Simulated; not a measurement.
**Ionising titanium step by step, Ti to Ti²¹⁺**

Aim: the successive ionisation energies of titanium, each ion in the ground configuration that NIST lists, set against the tabulated values. Each value is a difference of total energies (Δ-SCF).

Program: a radial shooting solver on a logarithmic mesh, Libxc functionals. Level of theory: scalar-relativistic Kohn-Sham, r2SCAN, spin-polarised, spherical densities, finite nucleus; open shells are filled with parallel spins first. These are calculated values, not measurements, unless marked.

## (1) The atom as given

| Property | Result |
| --- | --- |
| element | titanium (Z = 22) |
| charges | 0 to 21 |
| first configuration | [Ar] 3d2 4s2 |
| last configuration | 1s1 |

Outer shells as boxes (Hund's rule):

Ti
```
[Ar] core
3d [↑ ][↑ ][  ][  ][  ]
4s [↑↓]
```

Ti²¹⁺
```
1s [↑ ]
```

## (2) Ti, [Ar] 3d2 4s2

The run's settings:

```text
Z 22
configuration [Ar] 3d2 4s2
relativity scalar-relativistic
functional r2scan,r2scan
spin polarised
nucleus finite rms 3.5921 fm
c 137.035999084
```

## (3) Ti⁺, [Ar] 3d2 4s1

Settings, as their differences from step 2:

```diff
@@ -1,3 +1,3 @@
 Z 22
-configuration [Ar] 3d2 4s2
+configuration [Ar] 3d2 4s1 4p0 5s0
 relativity scalar-relativistic
```

## (4) Ti²⁺, [Ar] 3d2

Settings, as their differences from step 3:

```diff
@@ -1,3 +1,3 @@
 Z 22
-configuration [Ar] 3d2 4s1 4p0 5s0
+configuration [Ar] 3d2
 relativity scalar-relativistic
```

## (5) Ti³⁺, [Ar] 3d1

Settings, as their differences from step 4:

```diff
@@ -1,3 +1,3 @@
 Z 22
-configuration [Ar] 3d2
+configuration [Ar] 3d1 4s0 4p0
 relativity scalar-relativistic
```

## (6) Ti⁴⁺, [Ar]

Settings, as their differences from step 5:

```diff
@@ -1,3 +1,3 @@
 Z 22
-configuration [Ar] 3d1 4s0 4p0
+configuration [Ar]
 relativity scalar-relativistic
```

## (7) Ti⁵⁺, [Ne] 3s2 3p5

Settings, as their differences from step 6:

```diff
@@ -1,3 +1,3 @@
 Z 22
-configuration [Ar]
+configuration [Ne] 3s2 3p5 4s0 3d0
 relativity scalar-relativistic
```

## (8) Ti⁶⁺, [Ne] 3s2 3p4

Settings, as their differences from step 7:

```diff
@@ -1,3 +1,3 @@
 Z 22
-configuration [Ne] 3s2 3p5 4s0 3d0
+configuration [Ne] 3s2 3p4
 relativity scalar-relativistic
```

## (9) Ti⁷⁺, [Ne] 3s2 3p3

Settings, as their differences from step 8:

```diff
@@ -1,3 +1,3 @@
 Z 22
-configuration [Ne] 3s2 3p4
+configuration [Ne] 3s2 3p3 4s0 3d0
 relativity scalar-relativistic
```

## (10) Ti⁸⁺, [Ne] 3s2 3p2

Settings, as their differences from step 9:

```diff
@@ -1,3 +1,3 @@
 Z 22
-configuration [Ne] 3s2 3p3 4s0 3d0
+configuration [Ne] 3s2 3p2
 relativity scalar-relativistic
```

## (11) Ti⁹⁺, [Ne] 3s2 3p1

Settings, as their differences from step 10:

```diff
@@ -1,3 +1,3 @@
 Z 22
-configuration [Ne] 3s2 3p2
+configuration [Ne] 3s2 3p1 4s0 3d0
 relativity scalar-relativistic
```

## (12) Ti¹⁰⁺, [Ne] 3s2

Settings, as their differences from step 11:

```diff
@@ -1,3 +1,3 @@
 Z 22
-configuration [Ne] 3s2 3p1 4s0 3d0
+configuration [Ne] 3s2
 relativity scalar-relativistic
```

## (13) Ti¹¹⁺, [Ne] 3s1

Settings, as their differences from step 12:

```diff
@@ -1,3 +1,3 @@
 Z 22
-configuration [Ne] 3s2
+configuration [Ne] 3s1
 relativity scalar-relativistic
```

## (14) Ti¹²⁺, [Ne]

Settings, as their differences from step 13:

```diff
@@ -1,3 +1,3 @@
 Z 22
-configuration [Ne] 3s1
+configuration [Ne] 3s0 3p0
 relativity scalar-relativistic
```

## (15) Ti¹³⁺, [He] 2s2 2p5

Settings, as their differences from step 14:

```diff
@@ -1,3 +1,3 @@
 Z 22
-configuration [Ne] 3s0 3p0
+configuration [He] 2s2 2p5 3s0 3p0
 relativity scalar-relativistic
```

## (16) Ti¹⁴⁺, [He] 2s2 2p4

The run's settings:

```text
Z 22
configuration [He] 2s2 2p4 3s0 3p0
relativity scalar-relativistic
functional r2scan,r2scan
spin polarised
nucleus finite rms 3.5921 fm
c 137.035999084
```

## (17) Ti¹⁵⁺, [He] 2s2 2p3

Settings, as their differences from step 16:

```diff
@@ -1,3 +1,3 @@
 Z 22
-configuration [He] 2s2 2p4 3s0 3p0
+configuration [He] 2s2 2p3
 relativity scalar-relativistic
```

## (18) Ti¹⁶⁺, [He] 2s2 2p2

Settings, as their differences from step 17:

```diff
@@ -1,3 +1,3 @@
 Z 22
-configuration [He] 2s2 2p3
+configuration [He] 2s2 2p2
 relativity scalar-relativistic
```

## (19) Ti¹⁷⁺, [He] 2s2 2p1

Settings, as their differences from step 18:

```diff
@@ -1,3 +1,3 @@
 Z 22
-configuration [He] 2s2 2p2
+configuration [He] 2s2 2p1
 relativity scalar-relativistic
```

## (20) Ti¹⁸⁺, [He] 2s2

Settings, as their differences from step 19:

```diff
@@ -1,3 +1,3 @@
 Z 22
-configuration [He] 2s2 2p1
+configuration [He] 2s2
 relativity scalar-relativistic
```

## (21) Ti¹⁹⁺, [He] 2s1

Settings, as their differences from step 20:

```diff
@@ -1,3 +1,3 @@
 Z 22
-configuration [He] 2s2
+configuration [He] 2s1 2p0 3s0
 relativity scalar-relativistic
```

## (22) Ti²⁰⁺, [He]

Settings, as their differences from step 21:

```diff
@@ -1,3 +1,3 @@
 Z 22
-configuration [He] 2s1 2p0 3s0
+configuration [He]
 relativity scalar-relativistic
```

## (23) Ti²¹⁺, 1s1

Settings, as their differences from step 22:

```diff
@@ -1,3 +1,3 @@
 Z 22
-configuration [He]
+configuration 1s1
 relativity scalar-relativistic
```

Before running it: what results should come out? Wanted: for each run, species; configuration; Δ-SCF; −ε(HOMO); NIST; error.

**Answer**, as computed:

```csv
species,configuration,Δ-SCF (eV),−ε(HOMO) (eV),NIST (eV),error (%)
Ti,[Ar] 3d2 4s2,6.426,4.243,6.828 (exp.),-5.9
Ti⁺,[Ar] 3d2 4s1,13.917,11.163,13.576 (exp.),+2.5
Ti²⁺,[Ar] 3d2,27.283,20.207,27.492 (exp.),-0.8
Ti³⁺,[Ar] 3d1,42.944,34.765,43.267 (exp.),-0.7
Ti⁴⁺,[Ar],100.05,90.332,99.30 (exp.),+0.8
Ti⁵⁺,[Ne] 3s2 3p5,119.82,109.87,119.53 (semi-emp.),+0.2
Ti⁶⁺,[Ne] 3s2 3p4,139.82,129.86,140.7 (semi-emp.),-0.6
Ti⁷⁺,[Ne] 3s2 3p3,170.11,158.86,170.5 (semi-emp.),-0.2
Ti⁸⁺,[Ne] 3s2 3p2,192.86,181.46,192.1 (semi-emp.),+0.4
Ti⁹⁺,[Ne] 3s2 3p1,215.69,204.34,215.9 (exp.),-0.1
Ti¹⁰⁺,[Ne] 3s2,263.65,254.16,265.1 (semi-emp.),-0.5
Ti¹¹⁺,[Ne] 3s1,291.29,281.67,291.50 (semi-emp.),-0.1
Ti¹²⁺,[Ne],793.09,756.73,787.67 (exp.),+0.7
Ti¹³⁺,[He] 2s2 2p5,866.42,829.79,864 (semi-emp.),+0.3
Ti¹⁴⁺,[He] 2s2 2p4,939.01,903.12,945 (semi-emp.),-0.6
Ti¹⁵⁺,[He] 2s2 2p3,1052.1,1011.4,1043 (semi-emp.),+0.9
Ti¹⁶⁺,[He] 2s2 2p2,1134.0,1093.1,1130.2 (semi-emp.),+0.3
Ti¹⁷⁺,[He] 2s2 2p1,1214.9,1175.0,1220.3 (semi-emp.),-0.4
Ti¹⁸⁺,[He] 2s2,1340.8,1313.0,1346.3 (semi-emp.),-0.4
Ti¹⁹⁺,[He] 2s1,1424.8,1396.7,1425.3 (theory),-0.0
Ti²⁰⁺,[He],6255.0,6133.1,6249.0 (theory),+0.1
Ti²¹⁺,1s1,6628.3,6503.4,6625.8 (theory),+0.0
```

In words: Reference values: NIST Atomic Spectra Database (exp. measured, semi-emp. semi-empirical, theory a theoretical value adopted there). Per unit of the charge left behind, the cost jumps most at Ti²⁰⁺ ([He]): from 1424.8 to 6255.0 eV. There the highest level belongs to another shell. The Δ-SCF values miss the measured or semi-empirical entries by -0.2 % in the signed mean; the largest miss is -5.9 % (Ti). Minus the highest eigenvalue gives 66 to 98 % of the Δ-SCF value along the ladder. Open shells are spherical and high-spin; term and fine-structure splittings are not resolved.

**Sources of the measured values.**

From NIST Atomic Spectra Database: ionisation energy of Ti 6.82812 eV; ionisation energy of Ti⁺ 13.5755 ± 0.0025 eV; ionisation energy of Ti²⁺ 27.4917 eV; ionisation energy of Ti³⁺ 43.2672 eV; ionisation energy of Ti⁴⁺ 99.299 ± 0.012 eV; ionisation energy of Ti⁹⁺ 215.92 ± 0.12 eV; ionisation energy of Ti¹²⁺ 787.67 eV.

Time and hardware: 22 timed runs behind this took 0.03 to 0.18 s of wall time each (median 0.09 s), on one thread (processor not recorded).
